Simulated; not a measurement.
# CdPt (P4/mmm): further runs, part 2 of 2

The steps go on from the part before.

**3. Relaxation of cell and atoms, r2SCAN, target pressure 2 GPa, at which the enthalpy is minimised**

input.yaml

```yaml
crystal:
  lattice:
    - [2.9854558338, 0.0, 0.0]
    - [0.0, 2.9854558338, 0.0]
    - [0.0, 0.0, 3.84605277]
  atoms:
    - { symbol: Pt, position: [0.5, 0.5, 0.5] }
    - { symbol: Cd, position: [0.0, 0.0, 0.0] }
hamiltonian:
  xc: r2scan
  pseudopotentials: { kind: paw }
kpoints:
  mp_grid: { grid: [9, 9, 7] }
scf:
  occupations: { method: fermi_dirac, width: 0.05 }
output:
  forces: true
  stress: true
  eigenvalues: true
relax:
  f_tol: 0.01
  max_steps: 40
  cell: { stress_tol: 0.05, p_target: 2.0 }
```

Potentials or basis: built-in PAW.

Run with:

```sh
dft run input.yaml --threads 2 --pin off --max-ram 5632MiB --backend cpu --events-out ev --progress --plain --runs-dir out
```

The program printed:

```text
Warning: RAYON_NUM_THREADS=2 ignored (pool sized by the plan → 2); use --threads N
Engine: dft, aarch64-unknown-linux-gnu
Pseudopotentials: kind: paw
Pseudopotential: Pt, paw, valence charge 18, recommended cutoff 500 eV (meta_gga), Pt.paw
Pseudopotential: Cd, paw, valence charge 20, recommended cutoff 500 eV (meta_gga), Cd.paw
Functional definition: r2SCAN
  parameter k0 = 0.174
  parameter k1 = 0.065
  parameter a1 = 4.9479
  exchange = r2scan_x(k0 = k0, k1 = k1, a1 = a1)
  correlation = r2scan_c
Crystal: 2 atoms, lattice volume = 34.280 Å³
Basis set: ecut = 500 eV, 863 PW (Γ), exchange–correlation on 96×96×120 points (64 copies of the dense FFT grid, shifted against one another)
Bands: 23, of which v1, the nominal top of the filled ones, is band 19 counted from 1 (18 counted from 0)
Symmetry: 16 space group operations
Space group: P4/mmm (ITA 123), of the structure as read, at distance tolerance 3.2e-5 Å
k-points: 60 of 567
Non-local potential: Pt, projectors of the file, l = 0: 3, l = 1: 2, l = 2: 2, l = 3: 1
Non-local potential: Cd, projectors of the file, l = 0: 3, l = 1: 2, l = 2: 2, l = 3: 1
PAW form: soft (Blöchl's): semilocal exchange-correlation on the pseudo side does not see the compensation charge
PAW frozen core: Pt, regenerated for the run's functional (the file was generated under x = pbe(κ = 0.804, μ = 0.2195149727645171), c = pbe(β = 0.06672455060314922))
PAW frozen core: Cd, regenerated for the run's functional (the file was generated under x = pbe(κ = 0.804, μ = 0.2195149727645171), c = pbe(β = 0.06672455060314922))
PAW one-centre angular grid: Pt, 590 points (default); XC on 160 Gauss nodes
PAW one-centre angular grid: Cd, 590 points (default); XC on 160 Gauss nodes
Initial density: superposition of atomic densities (neutral atoms: chi_scale 0, normalization atom), corrected by the library's trained network
Initial wavefunctions: pseudopotential atomic-orbital guess
Functional: x = r2scan, c = r2scan; τ floored in thin density (d = 2e-4 eV/Å³)
SCF iter   1: F=—  HF=-20805.768421 eV  |F-HF|=—  |Δ(HF+E_count)|=         —  Δρ=1.16e-2  dr2=4.47e-2  dr2_τ=1.77e-2  ethr=1.77e-3  ⟨swp⟩=5.8  Hψ=5438  notcnv=0
preconditioner: auto → Kerker (q_TF=auto, 2.776 Å⁻¹)  [metal: Δε(μ)=0.032 eV  Ē_g=12.488 eV  σ=0.050 eV  W_gap=0.16  n_scr=14 (ndim 8)  ℏωp=29.7 eV  f_vac=0.000  D(μ)=0.76/eV (n_scr^D=2)]
SCF iter   2: F=—  HF=-20805.769980 eV  |F-HF|=—  |Δ(HF+E_count)|=   1.56e-3  Δρ=5.46e-3  dr2=7.22e-3  dr2_τ=1.39e-3  ethr=1.18e-4  ⟨swp⟩=2.0  Hψ=2228  notcnv=0  defer=3
SCF iter   3: F=—  HF=-20805.770393 eV  |F-HF|=—  |Δ(HF+E_count)|=   4.13e-4  Δρ=1.83e-3  dr2=6.77e-4  dr2_τ=6.10e-5  ethr=1.90e-5  ⟨swp⟩=2.0  Hψ=1773  notcnv=0  defer=3
[... 71 lines left out ...]
SCF converged after 6 iterations
Free energy (F): -20805.769422 eV
Harris-Foulkes:  -20805.769422 eV  (|F-HF|=7.28e-12)
Internal energy: -20805.763818 eV  (E = F + TS)
E sigma→0 (E₀):  -20805.766620 eV
Entropy (-TS):   -0.005604 eV (-2.802 meV/atom)
Fermi energy:    19.490031 eV
--- Per-component energies (eV) ---
  E_band       = -512.183813
  E_kinetic    = 1146.339158
  E_local      = -4135.445860  (includes V_loc(G=0)·N_el)
  E_nonlocal   = 236.272417
  E_hartree    = 1822.483910
  E_xc         = -420.182184
  E_vxc        = -586.024246  (∫ρ·V_xc dr)
  E_paw        = -13585.191448  (= ΣΔE_a)
  E_vpaw       = -857.408137  (= ΣTr[D̂ρ^β])
  E_aug_tail   = 0.000156  (compensation charges beyond the density's cutoff)
  E_vtau       = 39.114815  (kinetic-family band-sum trace: ∫τ·v_τ [+ j·A + Jᵃ·Aᵃ] dr)
  E_ewald      = -5869.243702
  E_core_change = -0.796265  (= ΣΔE_core)
  E_smearing   = -0.005604  (= −TS)
  E_closure    = -0.000000  (closes the sum)
  Σ components = -20805.769422   (vs F -20805.769422, Δ=0.00e0)
--- Forces (eV/Å), atoms counted from 1 ---
  atom   1  Pt     0.00000000     0.00000000     0.00000000
  atom   2  Cd     0.00000000     0.00000000     0.00000000
  max |Σ_I F_I| component: 1.58e-30 eV/Å
--- Stress (GPa, compression-positive) ---
        1.996814       0.000000       0.000000
        0.000000       1.996814       0.000000
        0.000000       0.000000       1.984085
  P = ⅓ Tr σ = 1.9926 GPa (19.926 kbar)
--- Band table (eV; the first three rows and the last of 60) ---
  k-point 0: bands = ["-85.8818", "-80.3617", "-46.0318", "-46.0318", "-45.9886", "-34.0448", "-33.9502", "-33.9502", "9.6289", "9.7076", "9.9221", "10.7899", "10.7899", "11.0953", "15.3566", "15.8974", "18.0495", "18.0495", "18.5367", "21.6335", "27.6885", "28.5179", "28.5179"]
  k-point 1: bands = ["-85.8818", "-80.3617", "-46.0318", "-46.0318", "-45.9887", "-34.0463", "-33.9502", "-33.9502", "9.6547", "9.8566", "10.1168", "10.8069", "10.8069", "11.1023", "15.3021", "15.7785", "17.8914", "17.8914", "18.5182", "20.2908", "29.0639", "29.0639", "29.4952"]
  k-point 2: bands = ["-85.8818", "-80.3617", "-46.0317", "-46.0317", "-45.9890", "-34.0494", "-33.9503", "-33.9503", "9.7143", "10.0321", "10.8466", "10.8466", "10.9040", "11.1181", "15.1788", "15.2754", "17.5601", "17.5601", "18.3115", "18.4767", "30.5478", "30.5478", "32.9497"]
  k-point 59: bands = ["-85.8774", "-80.3529", "-46.0656", "-46.0656", "-45.9831", "-34.0615", "-34.0615", "-34.0292", "9.8997", "10.2355", "10.2596", "11.1024", "11.4705", "14.6507", "15.0094", "15.1960", "17.8238", "19.3440", "22.7751", "23.9256", "24.6776", "25.1556", "26.2735"]
--- Relaxed structure (5 steps of the walk, 4 accepted, 1 SCFs on fresh bases) ---
  F+E_penalty+E_count = -20805.76942187 eV   max|allowed force component| = 7.889e-31 eV/Å   (the final SCF, on the basis selected at the relaxed cell)
  cell:  # Å, volume = 33.6187 Å³
    - [2.974506299882287, -8.84998009636973e-35, 0.0]
    - [-8.84998009636973e-35, 2.974506299882287, 0.0]
    - [0.0, 0.0, 3.799717537190246]
  atoms:
    - { symbol: Pt, position: [0.5000000000000001, 0.5000000000000001, 0.49999999999999994] }
    - { symbol: Cd, position: [4.031900929882122e-36, -5.039876162352652e-37, 0.0] }
```

Run time: 22 s. Hardware: 2 threads of Arm Neoverse V1, shared host; peak memory 0.43 GiB.

Results:

* Free energy: -20805.7694 eV
* Relaxed volume: 16.81 Å³/atom
* Relaxed cell: a = 2.975 Å, b = 2.975 Å, c = 3.800 Å, α = 90.00°, β = 90.00°, γ = 90.00°
* Space group after relaxing (to 0.05 Å): P4/mmm (No. 123)
* Energy change on relaxing (the enthalpy is what falls): +0.6 meV/atom
* Ionic steps: 5
* Pressure after relaxing: 2.0 GPa
* Band gap on the k mesh: none (metal or under the smearing width)

Step by step:
```csv
step,energy change (eV),largest force (eV/Å),volume (Å³)
1,0.0000,0.0000,34.28
2,0.0004,0.0000,33.67
3,0.0010,0.0000,33.61
4,0.0009,0.0000,33.62
5,0.0012,0.0000,33.62
```

Final structure:
```
Pt Cd
1.0
     2.97451    0.00000    0.00000
     0.00000    2.97451    0.00000
     0.00000    0.00000    3.79972
Pt Cd
1 1
Cartesian
  1.4873 1.4873 1.8999
  0.0000 0.0000 0.0000
```

Levels at points of the mesh, in eV from the Fermi level:
```tsv
k point	band 16	band 17	band 18	band 19	band 20	band 21	band 22	band 23
(0.00, 0.00, 0.00)	-3.59	-1.44	-1.44	-0.95	2.14	8.20	9.03	9.03
```

Caveat: the plane-wave basis is chosen anew once the cell has moved, so the energies of steps on either side of that aren't comparable; the PAW data sets come from PBE, with cores solved anew for the run's functional, which leaves a small shift of forces and pressure. Spin-orbit coupling is left out, which matters for the levels of Pt.
